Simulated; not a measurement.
# SiGe: a test of stability by relaxation

This session takes SiGe and sets out to disturb the structure and relax it again.

Computed with an electronic-structure code (DFT PBEsol, scalar-relativistic, plane waves, PAW, unless a step's input says otherwise).

1 further run of the same task is left out (set aside as unsound or not needed).

### 1 The starting structure

It takes space group P6_3mc (No. 186, hexagonal). The conventional cell has a = 3.901 Å, b = 3.901 Å, c = 6.443 Å, α = 90.00°, β = 90.00°, γ = 120.00°. Si (site symmetry 3m) is surrounded by 4 Ge at 2.39 to 2.41 Å. Ge (site symmetry 3m) has 4 Si at 2.39 to 2.41 Å in its first shell of neighbours.

Structure file:

```cif
data_structure
_symmetry_space_group_name_H-M 'P 1'
_symmetry_Int_Tables_number 1
_cell_length_a 3.9006
_cell_length_b 3.9006
_cell_length_c 6.4434
_cell_angle_alpha 90.000
_cell_angle_beta 90.000
_cell_angle_gamma 120.000
_cell_volume 84.90
loop_
_atom_site_label
_atom_site_type_symbol
_atom_site_fract_x
_atom_site_fract_y
_atom_site_fract_z
_atom_site_occupancy
Si1 Si 0.66667 0.33333 0.87455 1
Si2 Si 0.33333 0.66667 0.37455 1
Ge1 Ge 0.66667 0.33333 0.50045 1
Ge2 Ge 0.33333 0.66667 0.00045 1
```

It goes back to an entry of the Materials Project, which need not be the stable form.

It is the result of an earlier relaxation at this level (volume 21.22 Å³/atom; gap on the mesh: 0.35 eV).

### 2 The reference cell

Reference values: F = -9749.8332 eV; pressure 0.01 GPa; largest force 0.005 eV/Å; gap on the mesh 0.34 eV. It was computed beforehand with the settings of the runs below.

### 3 Breaking the symmetry

All atoms moved at random, sigma 0.15 Å a component, cell strained at random, sigma 0.06. Displacements in the unstrained cell, with the mean shift removed:

```tsv
atom	ux (Å)	uy (Å)	uz (Å)
Si1	-0.080	0.051	-0.237
Si2	0.110	-0.037	0.024
Ge3	-0.058	0.128	0.112
Ge4	0.029	-0.143	0.100
```

Strain (xx, yy, zz, yz, xz, xy; engineering shear): (0.0247, -0.0219, -0.0280, -0.0128, 0.0321, 0.0992).

### 4 Single point of the disturbed structure

File input.yaml:

```yaml
crystal:
  lattice:
    - [3.9968838859, 0.1935566463, 0.0627008742]
    - [-1.8308169702, 3.207412453, -0.0530212777]
    - [0.103575522, -0.0413360201, 6.2632607417]
  atoms:
    - { symbol: Si, position: [0.6537477581, 0.3485658571, 0.837836462] }
    - { symbol: Si, position: [0.3559985052, 0.6558009303, 0.3783217674] }
    - { symbol: Ge, position: [0.6706882433, 0.3713136401, 0.5177978711] }
    - { symbol: Ge, position: [0.3195654935, 0.6243195725, 0.0160418995] }
basis:
  ecutwfc: 420
kpoints:
  mp_grid: { grid: [6, 6, 4] }
hamiltonian:
  xc: pbesol
scf:
  occupations: { method: gaussian, width: 0.03 }
output:
  forces: true
  stress: true
  eigenvalues: true
```

The run is started by

```console
$ dft run input.yaml --threads 2 --pin off --max-ram 5120MiB --backend cpu --events-out ev --progress --plain --runs-dir out
```

Output, shortened:

```text
Warning: RAYON_NUM_THREADS=2 ignored (pool sized by the plan → 2); use --threads N
[...]
Pseudopotentials: kind: paw
Pseudopotential: Si, paw, valence charge 4, recommended cutoff 420 eV (normal), Si.paw
Pseudopotential: Ge, paw, valence charge 14, recommended cutoff 420 eV (normal), Ge.paw
Functional definition: PBEsol
[...]
Crystal: 4 atoms, lattice volume = 82.486 Å³
Basis set: ecut = 420 eV, 1599 PW (Γ), exchange–correlation on 54×50×90 points (8 copies of the dense FFT grid, shifted against one another)
Bands: 22, of which v1, the nominal top of the filled ones, is band 18 counted from 1 (17 counted from 0)
Symmetry: 1 space group operations
Space group: P1 (ITA 1), of the structure as read, at distance tolerance 4.4e-5 Å
[...]
SCF converged after 8 iterations
Free energy (F): -9747.778853 eV
[...]
E sigma→0 (E₀):  -9747.778414 eV
Entropy (-TS):   -0.000878 eV (-0.220 meV/atom)
Fermi energy:    8.065003 eV
[...]
--- Forces (eV/Å), atoms counted from 1 ---
  atom   1  Si     1.62401626    -1.20225678     7.54757711
  atom   2  Si    -2.49404470     1.26798076     0.44870260
  atom   3  Ge     2.45262780    -0.99626422    -6.01670667
  atom   4  Ge    -1.58260040     0.93054455    -1.97957587
[...]
--- Stress (GPa, compression-positive) ---
        3.506219      -9.704418      -0.138800
       -9.704418      -3.302115      -0.833851
       -0.138800      -0.833852      28.307464
  P = ⅓ Tr σ = 9.5039 GPa (95.039 kbar)
--- Band table (eV; the first three rows and the last of 76) ---
[... band rows left out ...]
[...]
```

Wall time 6.7 s (2 threads of Arm Neoverse V2, shared host); peak memory 0.38 GiB.

(Part 1 of 3 ends here.)
